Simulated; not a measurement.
# MnS (F-43m): energies of magnetic orders, part 2 of 3

Which of a few magnetic orders of MnS (F-43m) is lowest at one geometry?

DFT PBE+U (U_eff = 3.9 eV on Mn 3d), scalar-relativistic, plane waves, PAW. Earlier steps stand in the parts before.

### 4 Coarse mesh, to find the state of the open shells

File input.yaml:

```yaml
crystal:
  lattice:
    - [-2.873125845, -2.873125845, 5.74625169]
    - [-5.74625169, -2.873125845, 2.873125845]
    - [-2.873125845, -5.74625169, 2.873125845]
  atoms:
    - { symbol: Mn, position: [0.0, 0.0, 0.0], spin: 5.0 }
    - { symbol: S, position: [0.625, -0.375, -0.375] }
    - { symbol: Mn, position: [0.5, 0.5, 0.5], spin: -5.0 }
    - { symbol: S, position: [1.125, 0.125, 0.125] }
basis:
  ecutwfc: 420
  ecutrho_ratio: 4
kpoints:
  mp_grid: { grid: [4, 4, 4] }
hamiltonian:
  xc: pbe
  hubbard: { sites: [{ species: Mn, l: d, u_eff: 3.9 }] }
scf:
  occupations: { method: gaussian, width: 0.05 }
output:
  forces: true
  stress: true
  eigenvalues: true
  populations: true
  hubbard: { sites: [{ species: Mn, l: d }] }
magnetization:
  spin_polarized: true
```

Started as:

```bash
> dft run input.yaml --threads 4 --pin off --max-ram 10240MiB --backend cpu --events-out ev --progress --plain --runs-dir out
```

The log of the run:

```text
Warning: RAYON_NUM_THREADS=4 ignored (pool sized by the plan → 4); use --threads N
basis.fft_grid_basis auto: the FFT boxes are laid along the combinations [[1, 0, -1], [0, 1, -1], [0, 0, 1]] of the cell's own vectors, 4.063, 4.063 and 7.038 Å long. The dense box has 30×30×48 points. Along the cell's own vectors, as sized, it would have 48×48×48, 2.56 times as many. Of the 6 symmetry operations that the crystal satisfies within crystal.symmetry.tolerance (time reversal apart; of a slab, those that keep its plane) the dense box along the cell's own vectors carries 6, and the one as laid loses 4 of those. basis.fft_grid_basis: typed keeps the cell's own vectors: state it where this run's energies or levels are differenced outside the engine with another run's, or held beside a run that keeps those vectors.
Mn: projections on atomic orbitals take those of the free atom [Ne] 3s2 3p6 3d5 4s2, of charge +0.00 (hamiltonian.pseudopotentials.projection_atoms); the dataset's partial waves leave at most 9.0e-7 of an orbital's norm unspanned inside its sphere
S: projections on atomic orbitals take those of the free atom [Ne] 3s2 3p4, of charge +0.00 (hamiltonian.pseudopotentials.projection_atoms); the dataset's partial waves leave at most 1.6e-7 of an orbital's norm unspanned inside its sphere
[... 9 set-up lines as earlier in the session ...]
Crystal: 4 atoms, lattice volume = 94.869 Å³
Basis set: ecut = 420 eV, 1853 PW (Γ), FFT grids on a1−a3, a2−a3, a3, exchange–correlation on 60×60×96 points (8 copies of the dense FFT grid, shifted against one another)
Bands: 32, of which v1, the nominal top of the filled ones, is band 21 counted from 1 (20 counted from 0)
Symmetry: 6 space group operations
Space group: R3m (ITA 160), of the structure as read, at distance tolerance 4.6e-5 Å
Magnetic group: BNS 160.68 (UNI 1298), of the structure as read, at distance tolerance 4.6e-5 Å
k-points: 13 of 64 (time reversal used)
[... 6 set-up lines as earlier in the session ...]
Starting moments: Σ|m| = 10 μB on 2 of 4 sites
Starting magnetic order: antiferromagnet; a translation exchanges its spin sublattices: spin-degenerate at every k-point
[... 2 set-up lines as earlier in the session ...]
SCF iter   1: F=—  HF=-9602.594374 eV  |F-HF|=—  |Δ(HF+E_count)|=         —  Δρ=3.74e-2 (↑3.74e-2 ↓3.74e-2)  dr2=4.06e0  dr2_m=1.28e-1  M=0.000 μB ∫|m|=9.631 μB  β_m=1.00  ethr=3.10e-3  ⟨swp⟩=6.1  Hψ=1725  notcnv=0
preconditioner: auto → Resta (q_TF=auto, 2.382 Å⁻¹)  ε∞=5.0  [insulator: Δε(μ)=2.210 eV  Ē_g=9.778 eV  σ=0.050 eV  W_gap=1.00  n_scr=22 (ndim 8)  ℏωp=19.4 eV  f_vac=0.002  D(μ)=0.00/eV (n_scr^D=0)  ε∞_Penn≈5.0]
spin=Collinear: Resta preconditioning applied to the charge; magnetization (m = ρ↑ − ρ↓) channel mixes plain (no charge-response kernel on spin).
SCF iter   2: F=—  HF=-9602.666193 eV  |F-HF|=—  |Δ(HF+E_count)|=   7.18e-2  Δρ=1.58e-2 (↑1.58e-2 ↓1.58e-2)  dr2=9.51e-1  dr2_m=1.88e-2  M=0.000 μB ∫|m|=9.701 μB  β_m=1.00  ethr=3.10e-3  ⟨swp⟩=2.8  Hψ=828  notcnv=0  defer=62
SCF iter   3: F=—  HF=-9602.519434 eV  |F-HF|=—  |Δ(HF+E_count)|=   1.47e-1  Δρ=6.90e-3 (↑6.90e-3 ↓6.90e-3)  dr2=1.92e-1  dr2_m=5.82e-3  M=0.000 μB ∫|m|=9.754 μB  β_m=1.00  ethr=2.26e-3  ⟨swp⟩=2.2  Hψ=747  notcnv=0  defer=57
SCF iter   4: F=—  HF=-9602.523829 eV  |F-HF|=—  |Δ(HF+E_count)|=   4.39e-3  Δρ=2.61e-3 (↑2.61e-3 ↓2.61e-3)  dr2=1.48e-2  dr2_m=1.23e-3  M=0.000 μB ∫|m|=9.787 μB  β_m=1.00  ethr=4.58e-4  ⟨swp⟩=2.2  Hψ=599  notcnv=0  defer=57
SCF iter   5: F=—  HF=-9602.538244 eV  |F-HF|=—  |Δ(HF+E_count)|=   1.44e-2  Δρ=1.33e-3 (↑1.33e-3 ↓1.33e-3)  dr2=4.74e-3  dr2_m=8.75e-5  M=0.000 μB ∫|m|=9.793 μB  β_m=1.00  ethr=3.52e-5  ⟨swp⟩=2.0  Hψ=653  notcnv=0  defer=57
SCF iter   6: F=—  HF=-9602.542861 eV  |F-HF|=—  |Δ(HF+E_count)|=   4.62e-3  Δρ=5.07e-4 (↑5.07e-4 ↓5.07e-4)  dr2=4.65e-4  dr2_m=1.55e-5  M=0.000 μB ∫|m|=9.793 μB  β_m=1.00  ethr=1.13e-5  ⟨swp⟩=2.0  Hψ=599  notcnv=0  defer=57
SCF iter   7: F=—  HF=-9602.543816 eV  |F-HF|=—  |Δ(HF+E_count)|=   9.55e-4  Δρ=3.19e-4 (↑3.19e-4 ↓3.19e-4)  dr2=1.38e-4  dr2_m=3.79e-5  M=0.000 μB ∫|m|=9.791 μB  β_m=0.30  ethr=1.11e-6  ⟨swp⟩=2.0  Hψ=623  notcnv=0  defer=57
Mixer restart at iter 7: flushing history
spin-set hold released at iteration 7 (site moments contracting): the magnetisation degrees of freedom join the quasi-Newton model from the next iteration; the mixer history was flushed
SCF iter   8: F=—  HF=-9602.544009 eV  |F-HF|=—  |Δ(HF+E_count)|=   1.93e-4  Δρ=3.16e-4 (↑3.16e-4 ↓3.16e-4)  dr2=9.47e-5  dr2_m=5.38e-5  M=0.000 μB ∫|m|=9.789 μB  β_m=0.65  ethr=3.29e-7  ⟨swp⟩=2.0  Hψ=604  notcnv=0  defer=57
SCF iter   9: F=—  HF=-9602.544662 eV  |F-HF|=—  |Δ(HF+E_count)|=   6.54e-4  Δρ=2.19e-4 (↑2.19e-4 ↓2.19e-4)  dr2=1.71e-5  dr2_m=3.59e-5  M=0.000 μB ∫|m|=9.783 μB  β_m=0.79  ethr=2.25e-7  ⟨swp⟩=2.0  Hψ=698  notcnv=0  defer=57
SCF iter  10: F=—  HF=-9602.544684 eV  |F-HF|=—  |Δ(HF+E_count)|=   2.15e-5  Δρ=7.00e-5 (↑7.00e-5 ↓7.00e-5)  dr2=1.69e-5  dr2_m=1.61e-7  M=0.000 μB ∫|m|=9.783 μB  β_m=0.74  ethr=4.06e-8  ⟨swp⟩=2.0  Hψ=631  notcnv=0  defer=57
SCF iter  11: F=—  HF=-9602.544684 eV  |F-HF|=—  |Δ(HF+E_count)|=   9.33e-8  Δρ=2.55e-5 (↑2.55e-5 ↓2.55e-5)  dr2=1.53e-6  dr2_m=1.87e-7  M=0.000 μB ∫|m|=9.783 μB  β_m=0.87  ethr=4.03e-8  ⟨swp⟩=2.0  Hψ=606  notcnv=0  defer=57
SCF iter  12: F=—  HF=-9602.544686 eV  |F-HF|=—  |Δ(HF+E_count)|=   2.27e-6  Δρ=6.17e-6 (↑6.17e-6 ↓6.17e-6)  dr2=2.51e-7  dr2_m=3.82e-10  M=0.000 μB ∫|m|=9.783 μB  β_m=0.93  ethr=3.65e-9  ⟨swp⟩=2.0  Hψ=505  notcnv=0  defer=57
SCF iter  13: F=-9602.544687 eV  HF=-9602.544687 eV  |F-HF|=7.29e-9  |Δ(HF+E_count)|=   6.31e-7  Δρ=1.59e-6 (↑1.59e-6 ↓1.59e-6)  dr2=1.05e-8  dr2_m=1.07e-10  M=0.000 μB ∫|m|=9.783 μB  ethr=2.38e-10  ⟨swp⟩=9.8  Hψ=2154  notcnv=0
SCF 1 converged in 13 iterations: F = -9602.544687 eV  dr2 = 1.05e-8
SCF converged after 13 iterations
Magnetization: 0.0000 μB (21.0000 up, 21.0000 down)
Absolute magnetization: 9.7831 μB (∫|ρ↑−ρ↓|, with the PAW one-centre terms)
Spin contamination: 4.9751 ħ² per cell (⟨S²⟩ above its minimum at these occupations)
Per-site moments (μB) at R_I (Å): [(4.377166181455115, 1.0263824876413479), (0.018577152933967445, 1.0263824876413479), (-4.377166181455114, 1.026382487641348), (-0.018577152933968295, 1.026382487641348)]
Free energy (F): -9602.544687 eV
Harris-Foulkes:  -9602.544687 eV  (|F-HF|=7.29e-9)
Internal energy: -9602.544687 eV  (E = F + TS)
E sigma→0 (E₀):  -9602.544687 eV
Fermi energy:    6.657018 eV
--- Per-component energies (eV) ---
  E_band       = -771.611520
  E_kinetic    = 805.382997
  E_local      = -5725.337048  (includes V_loc(G=0)·N_el)
  E_nonlocal   = 560.906859
  E_hartree    = 2343.248392
  E_xc         = -414.284545
  E_vxc        = -455.883741  (∫ρ·V_xc dr)
  E_hubbard    = 1.086432  (on-site DFT+U / exact-exchange correction)
  E_vhub       = -18.269134  (the Hubbard potential's part of the band-sum identity)
  E_paw        = -3813.115726  (= ΣΔE_a)
  E_vpaw       = -624.900589  (= ΣTr[D̂ρ^β])
  E_aug_tail   = -0.000016  (compensation charges beyond the density's cutoff)
  E_ewald      = -3360.432032
  E_smearing   = -0.000000  (= −TS)
  E_closure    = 0.000000  (closes the sum)
  Σ components = -9602.544687   (vs F -9602.544687, Δ=0.00e0)
--- Forces (eV/Å), atoms counted from 1 ---
  atom   1  Mn    -0.04758605    -0.04758605     0.04758605
  atom   2  S      0.04758521     0.04758521    -0.04758521
  atom   3  Mn    -0.04758605    -0.04758605     0.04758605
  atom   4  S      0.04758521     0.04758521    -0.04758521
  max |Σ_I F_I| component: 1.69e-6 eV/Å
--- Stress (GPa, compression-positive) ---
       -1.051079      -0.463979       0.463979
       -0.463979      -1.051079       0.463979
        0.463979       0.463979      -1.051079
  P = ⅓ Tr σ = -1.0511 GPa (-10.511 kbar)
--- Band table (eV; the first three rows and the last of 26) ---
  k-point 0 ↑: bands = ["-75.8188", "-70.8966", "-44.5561", "-44.5561", "-44.5484", "-39.7275", "-39.7216", "-39.7216", "-6.6737", "-6.1168", "0.4814", "0.4814", "0.8205", "1.1627", "1.1627", "1.5886", "3.9666", "3.9666", "5.0035", "5.6053", "5.6053", "7.7078", "9.1828", "9.1828", "9.5015", "10.1995", "10.1995", "10.3182", "12.5891", "12.5891", "12.7133", "13.4603"]
  k-point 1 ↑: bands = ["-75.8188", "-70.8965", "-44.5569", "-44.5563", "-44.5483", "-39.7274", "-39.7228", "-39.7219", "-6.4288", "-6.0165", "0.4999", "0.6393", "0.8880", "1.0641", "1.1757", "2.0908", "3.1047", "3.8650", "3.8692", "4.7111", "5.0521", "8.8460", "9.1627", "9.2278", "9.6123", "9.8233", "9.9049", "11.2778", "11.9254", "12.4732", "13.3853", "13.5299"]
  k-point 2 ↑: bands = ["-75.8188", "-70.8965", "-44.5577", "-44.5565", "-44.5482", "-39.7272", "-39.7240", "-39.7222", "-6.1049", "-5.9692", "0.5478", "0.7634", "0.9968", "1.2340", "1.2693", "1.9636", "2.5541", "3.3401", "3.7242", "3.9372", "4.5634", "8.6806", "9.0194", "9.2175", "9.4030", "9.5313", "10.3121", "11.3259", "12.0319", "12.6620", "13.7985", "13.8858"]
  k-point 12 ↓: bands = ["-75.8188", "-70.8966", "-44.5561", "-44.5561", "-44.5484", "-39.7275", "-39.7216", "-39.7216", "-6.4580", "-6.3584", "0.4812", "0.4812", "0.5209", "1.1683", "1.1683", "2.4153", "3.9510", "3.9510", "4.1094", "5.5964", "5.5964", "8.9366", "9.2087", "9.2087", "9.3705", "9.9338", "10.1505", "10.1505", "12.5094", "12.7285", "12.8177", "12.8177"]
Occupation matrices written to <dir>
--- Löwdin populations: 4 sites ---
  site symbol       q [e]    m [muB]
     0     Mn     13.8407     4.7499
     1      S      7.0153     0.0650
     2     Mn     13.8407    -4.7499
     3      S      7.0153    -0.0650
  spilling = 0.006858 (of n_electrons = 42.000000)
--- Occupation matrices: 2 shells (run DFT+U table (all-electron-ortho-atomic); ε = 4.30e-4) ---
  Mn0 d_3D: site group Td (-43m); on the run's cell C3v (3m)
  Mn0 d_3D up     Tr n = 4.9727  λ = 0.992 0.994 0.994 0.997 0.997  [xz 0.33 (T2 1.00) T2(1.00)/A1(1.00) | 2× xz 0.33 (T2 1.00) T2(1.00)/E(1.00) | 2× z2 0.50 (E 1.00) E(1.00)/E(1.00)]
  Mn0 d_3D dn     Tr n = 0.2688  λ = 0.025 0.025 0.071 0.071 0.078  [2× z2 0.50 (E 1.00) E(1.00)/E(1.00) | 2× xz 0.33 (T2 1.00) T2(1.00)/E(1.00) | xz 0.33 (T2 1.00) T2(1.00)/A1(1.00)]
  Mn2 d_3D: site group Td (-43m); on the run's cell C3v (3m)
  Mn2 d_3D up     Tr n = 0.2688  λ = 0.025 0.025 0.071 0.071 0.078  [2× z2 0.50 (E 1.00) E(1.00)/E(1.00) | 2× xz 0.33 (T2 1.00) T2(1.00)/E(1.00) | xz 0.33 (T2 1.00) T2(1.00)/A1(1.00)]
  Mn2 d_3D dn     Tr n = 4.9727  λ = 0.992 0.994 0.994 0.997 0.997  [xz 0.33 (T2 1.00) T2(1.00)/A1(1.00) | 2× xz 0.33 (T2 1.00) T2(1.00)/E(1.00) | 2× z2 0.50 (E 1.00) E(1.00)/E(1.00)]
  Tr n, λ and their labels are of the run-group-symmetrised matrices; stabiliser: 12 of 24 elements of G0×{1,Θ} (closed), max defect 2.0e-15 at τ = 9.1e-5
```

Run time: 2 s. Hardware: 4 threads of Intel Xeon Platinum 8488C (Sapphire Rapids), shared host; peak memory 0.49 GiB.

Result: volume 23.717 Å³/atom, pressure -1.05 GPa, gap on the mesh 2.10 eV, moments in the atoms' spheres Mn 4.38, -4.38 μB.

### 5 Antiferromagnetic, propagation vector (1/2, 1/2, 1/2)

input.yaml, as its differences from that of step 4:

```diff
@@ -14,3 +14,3 @@
 kpoints:
-  mp_grid: { grid: [4, 4, 4] }
+  mp_grid: { grid: [8, 8, 8] }
 hamiltonian:
@@ -20,2 +20,3 @@
   occupations: { method: gaussian, width: 0.05 }
+  lower_state_search: "off"
 output:
@@ -28 +29,7 @@
   spin_polarized: true
+checkpoint:
+  read: start.run
+  write: ck
+  compress: false
+  write_wavefunctions: false
+  write_every: 100000
```

The run starts from a saved state of the same cell, the folder start.run.

Started as:

```bash
> dft run input.yaml --threads 4 --pin off --max-ram 10240MiB --backend cpu --events-out ev --progress --plain --runs-dir out
```

The log of the run:

```text
Warning: RAYON_NUM_THREADS=4 ignored (pool sized by the plan → 4); use --threads N
basis.fft_grid_basis auto: the FFT boxes are laid along the combinations [[1, 0, -1], [0, 1, -1], [0, 0, 1]] of the cell's own vectors, 4.063, 4.063 and 7.038 Å long. The dense box has 30×30×48 points. Along the cell's own vectors, as sized, it would have 48×48×48, 2.56 times as many. Of the 6 symmetry operations that the crystal satisfies within crystal.symmetry.tolerance (time reversal apart; of a slab, those that keep its plane) the dense box along the cell's own vectors carries 6, and the one as laid loses 4 of those. basis.fft_grid_basis: typed keeps the cell's own vectors: state it where this run's energies or levels are differenced outside the engine with another run's, or held beside a run that keeps those vectors.
Mn: projections on atomic orbitals take those of the free atom [Ne] 3s2 3p6 3d5 4s2, of charge +0.00 (hamiltonian.pseudopotentials.projection_atoms); the dataset's partial waves leave at most 9.0e-7 of an orbital's norm unspanned inside its sphere
S: projections on atomic orbitals take those of the free atom [Ne] 3s2 3p4, of charge +0.00 (hamiltonian.pseudopotentials.projection_atoms); the dataset's partial waves leave at most 1.6e-7 of an orbital's norm unspanned inside its sphere
[... 9 set-up lines as earlier in the session ...]
Crystal: 4 atoms, lattice volume = 94.869 Å³
Basis set: ecut = 420 eV, 1853 PW (Γ), FFT grids on a1−a3, a2−a3, a3, exchange–correlation on 60×60×96 points (8 copies of the dense FFT grid, shifted against one another)
Bands: 32, of which v1, the nominal top of the filled ones, is band 21 counted from 1 (20 counted from 0)
[... 2 set-up lines as earlier in the session ...]
Magnetic group: BNS 160.68 (UNI 1298), of the structure as read, at distance tolerance 4.6e-5 Å
k-points: 65 of 512 (time reversal used)
[... 6 set-up lines as earlier in the session ...]
Stability of the state it starts from, as read at its close in the collinear treatment: not read negative (Ritz values of 1 − χ₀K, real part plus size of imaginary part, from 0.92 to 0.95, by its mixing steps under the symmetry group of the SCF that read it); its run was given moments
Starting moments: Σ|m| = 10 μB on 2 of 4 sites; this step starts from the density that it was given
[... 2 set-up lines as earlier in the session ...]
the translation (0.5, 0.5, 0.5) carries every atom to within crystal.symmetry.tolerance of an atom of its element with the starting moment reversed, but both spin channels are solved: the run starts from a saved state that isn't shown to keep it, or this solve from the single point that its walk made first
iter 1 solved again at ethr=2.12e-7 eV; its pass at ethr=3.10e-3 eV (dr2=8.90e-5 eV) is discarded
SCF iter   1: F=—  HF=-9602.560562 eV  |F-HF|=—  |Δ(HF+E_count)|=         —  Δρ=1.63e-4 (↑1.63e-4 ↓1.63e-4)  dr2=8.12e-5  dr2_m=9.64e-6  M=0.000 μB ∫|m|=9.788 μB  β_m=0.30  ethr=2.12e-7  ⟨swp⟩=3.0  Hψ=27028  notcnv=0
preconditioner: auto → Resta (q_TF=auto, 2.382 Å⁻¹)  ε∞=5.0  [insulator: Δε(μ)=2.103 eV  Ē_g=9.767 eV  σ=0.050 eV  W_gap=1.00  n_scr=22 (ndim 8)  ℏωp=19.4 eV  f_vac=0.060  D(μ)=0.00/eV (n_scr^D=0)  ε∞_Penn≈5.0]
spin=Collinear: Resta preconditioning applied to the charge; magnetization (m = ρ↑ − ρ↓) channel mixes plain (no charge-response kernel on spin).
SCF iter   2: F=—  HF=-9602.560558 eV  |F-HF|=—  |Δ(HF+E_count)|=   3.50e-6  Δρ=1.18e-4 (↑1.18e-4 ↓1.18e-4)  dr2=3.76e-5  dr2_m=5.73e-6  M=0.000 μB ∫|m|=9.788 μB  β_m=0.63  ethr=1.93e-7  ⟨swp⟩=1.0  Hψ=4160  notcnv=0
SCF iter   3: F=—  HF=-9602.560564 eV  |F-HF|=—  |Δ(HF+E_count)|=   5.65e-6  Δρ=2.49e-5 (↑2.49e-5 ↓2.48e-5)  dr2=1.58e-6  dr2_m=2.85e-7  M=0.000 μB ∫|m|=9.789 μB  β_m=0.82  ethr=8.94e-8  ⟨swp⟩=2.0  Hψ=5746  notcnv=0
SCF iter   4: F=—  HF=-9602.560565 eV  |F-HF|=—  |Δ(HF+E_count)|=   1.47e-6  Δρ=8.45e-6 (↑8.45e-6 ↓8.41e-6)  dr2=2.56e-7  dr2_m=1.03e-8  M=0.000 μB ∫|m|=9.789 μB  β_m=0.77  ethr=3.76e-9  ⟨swp⟩=2.0  Hψ=5850  notcnv=0
SCF iter   5: F=-9602.560565 eV  HF=-9602.560565 eV  |F-HF|=4.61e-8  |Δ(HF+E_count)|=   8.19e-8  Δρ=4.74e-6 (↑4.74e-6 ↓4.71e-6)  dr2=5.74e-8  dr2_m=2.80e-9  M=0.000 μB ∫|m|=9.789 μB  ethr=2.38e-10  ⟨swp⟩=5.1  Hψ=17513  notcnv=0
SCF 1 converged in 5 iterations: F = -9602.560565 eV  dr2 = 5.74e-8
SCF converged after 5 iterations
Magnetization: 0.0000 μB (21.0000 up, 21.0000 down)
Absolute magnetization: 9.7895 μB (∫|ρ↑−ρ↓|, with the PAW one-centre terms)
Spin contamination: 4.9761 ħ² per cell (⟨S²⟩ above its minimum at these occupations)
Per-site moments (μB) at R_I (Å): [(4.378122675527549, 1.0263824876413479), (0.015407549964264284, 1.0263824876413479), (-4.378122624851587, 1.026382487641348), (-0.015407506473186047, 1.026382487641348)]
Free energy (F): -9602.560565 eV
Harris-Foulkes:  -9602.560565 eV  (|F-HF|=4.61e-8)
Internal energy: -9602.560565 eV  (E = F + TS)
E sigma→0 (E₀):  -9602.560565 eV
Fermi energy:    6.653624 eV
--- Per-component energies (eV) ---
  E_band       = -771.803554
  E_kinetic    = 805.250951
  E_local      = -5725.064137  (includes V_loc(G=0)·N_el)
  E_nonlocal   = 560.901232
  E_hartree    = 2343.044446
  E_xc         = -414.263779
  E_vxc        = -455.857548  (∫ρ·V_xc dr)
  E_hubbard    = 1.084599  (on-site DFT+U / exact-exchange correction)
  E_vhub       = -18.269018  (the Hubbard potential's part of the band-sum identity)
  E_paw        = -3813.081829  (= ΣΔE_a)
  E_vpaw       = -624.844267  (= ΣTr[D̂ρ^β])
  E_aug_tail   = -0.000016  (compensation charges beyond the density's cutoff)
  E_ewald      = -3360.432032
  E_smearing   = -0.000000  (= −TS)
  E_closure    = 0.000000  (closes the sum)
  Σ components = -9602.560565   (vs F -9602.560565, Δ=0.00e0)
--- Forces (eV/Å), atoms counted from 1 ---
  atom   1  Mn    -0.04327627    -0.04327627     0.04327627
  atom   2  S      0.04330392     0.04330392    -0.04330392
  atom   3  Mn    -0.04327595    -0.04327595     0.04327595
  atom   4  S      0.04330401     0.04330401    -0.04330401
  max |Σ_I F_I| component: 5.57e-5 eV/Å
--- Stress (GPa, compression-positive) ---
       -1.087350      -0.423989       0.423989
       -0.423989      -1.087350       0.423989
        0.423989       0.423989      -1.087350
  P = ⅓ Tr σ = -1.0873 GPa (-10.873 kbar)
--- Band table (eV; the first three rows and the last of 130) ---
  k-point 0 ↑: bands = ["-75.8232", "-70.9002", "-44.5606", "-44.5606", "-44.5520", "-39.7303", "-39.7253", "-39.7253", "-6.6793", "-6.1233", "0.4781", "0.4781", "0.8170", "1.1590", "1.1590", "1.5850", "3.9600", "3.9600", "4.9990", "5.6018", "5.6018", "7.7039", "9.1810", "9.1810", "9.4990", "10.1966", "10.1966", "10.3156", "12.5862", "12.5862", "12.7111", "13.4581"]
  k-point 1 ↑: bands = ["-75.8232", "-70.9002", "-44.5608", "-44.5607", "-44.5520", "-39.7303", "-39.7257", "-39.7254", "-6.6114", "-6.0926", "0.4778", "0.5252", "0.8329", "1.1147", "1.1582", "1.7416", "3.6676", "3.9322", "4.8379", "5.0479", "5.4317", "8.3240", "9.0725", "9.1920", "9.5533", "10.0965", "10.1048", "10.6629", "12.2461", "12.6807", "12.8798", "13.0618"]
  k-point 2 ↑: bands = ["-75.8232", "-70.9002", "-44.5614", "-44.5608", "-44.5520", "-39.7302", "-39.7265", "-39.7256", "-6.4344", "-6.0233", "0.4965", "0.6360", "0.8845", "1.0605", "1.1718", "2.0870", "3.0993", "3.8584", "3.8655", "4.7067", "5.0487", "8.8442", "9.1602", "9.2259", "9.6094", "9.8205", "9.9027", "11.2748", "11.9227", "12.4695", "13.3828", "13.5271"]
  k-point 64 ↓: bands = ["-75.8232", "-70.9002", "-44.5606", "-44.5606", "-44.5520", "-39.7303", "-39.7253", "-39.7253", "-6.4623", "-6.3661", "0.4779", "0.4779", "0.5174", "1.1645", "1.1645", "2.4115", "3.9444", "3.9444", "4.1054", "5.5930", "5.5930", "8.9314", "9.2069", "9.2069", "9.3675", "9.9329", "10.1476", "10.1476", "12.5061", "12.7259", "12.8145", "12.8145"]
Occupation matrices written to <dir>
--- Löwdin populations: 4 sites ---
  site symbol       q [e]    m [muB]
     0     Mn     13.8411     4.7516
     1      S      7.0139     0.0616
     2     Mn     13.8411    -4.7516
     3      S      7.0139    -0.0616
  spilling = 0.006907 (of n_electrons = 42.000000)
--- Occupation matrices: 2 shells (run DFT+U table (all-electron-ortho-atomic); ε = 2.00e-2, under-converged) ---
  Mn0 d_3D: site group Td (-43m); on the run's cell C3v (3m)
  Mn0 d_3D up     Tr n = 4.9725  λ = 0.992 0.993 0.993 0.997 0.997  [5× z2 0.20 (T2 0.60) T2(0.60)/E(0.80)]
  Mn0 d_3D dn     Tr n = 0.2681  λ = 0.024 0.024 0.070 0.070 0.079  [2× z2 0.50 (E 1.00) E(1.00)/E(1.00) | 3× xz 0.33 (T2 1.00) T2(1.00)/E(0.67)]
  Mn2 d_3D: site group Td (-43m); on the run's cell C3v (3m)
  Mn2 d_3D up     Tr n = 0.2681  λ = 0.024 0.024 0.070 0.070 0.079  [2× z2 0.50 (E 1.00) E(1.00)/E(1.00) | 3× xz 0.33 (T2 1.00) T2(1.00)/E(0.67)]
  Mn2 d_3D dn     Tr n = 4.9725  λ = 0.992 0.993 0.993 0.997 0.997  [5× z2 0.20 (T2 0.60) T2(0.60)/E(0.80)]
  Tr n, λ and their labels are of the run-group-symmetrised matrices; stabiliser: 12 of 24 elements of G0×{1,Θ} (closed), max defect 5.1e-8 at τ = 6.6e-3
```

Run time: 5.8 s. Hardware: 4 threads of Intel Xeon Platinum 8488C (Sapphire Rapids), shared host; peak memory 0.71 GiB.

Read off: volume 23.717 Å³/atom, pressure -1.09 GPa, gap on the mesh 2.10 eV, moments in the atoms' spheres Mn 4.38, -4.38 μB.

In this order, neighbours among magnetic atoms: 6 of 12 parallel, 0 of 6 parallel (shell by shell, nearest first).

(Part 2 of 3 ends here.)
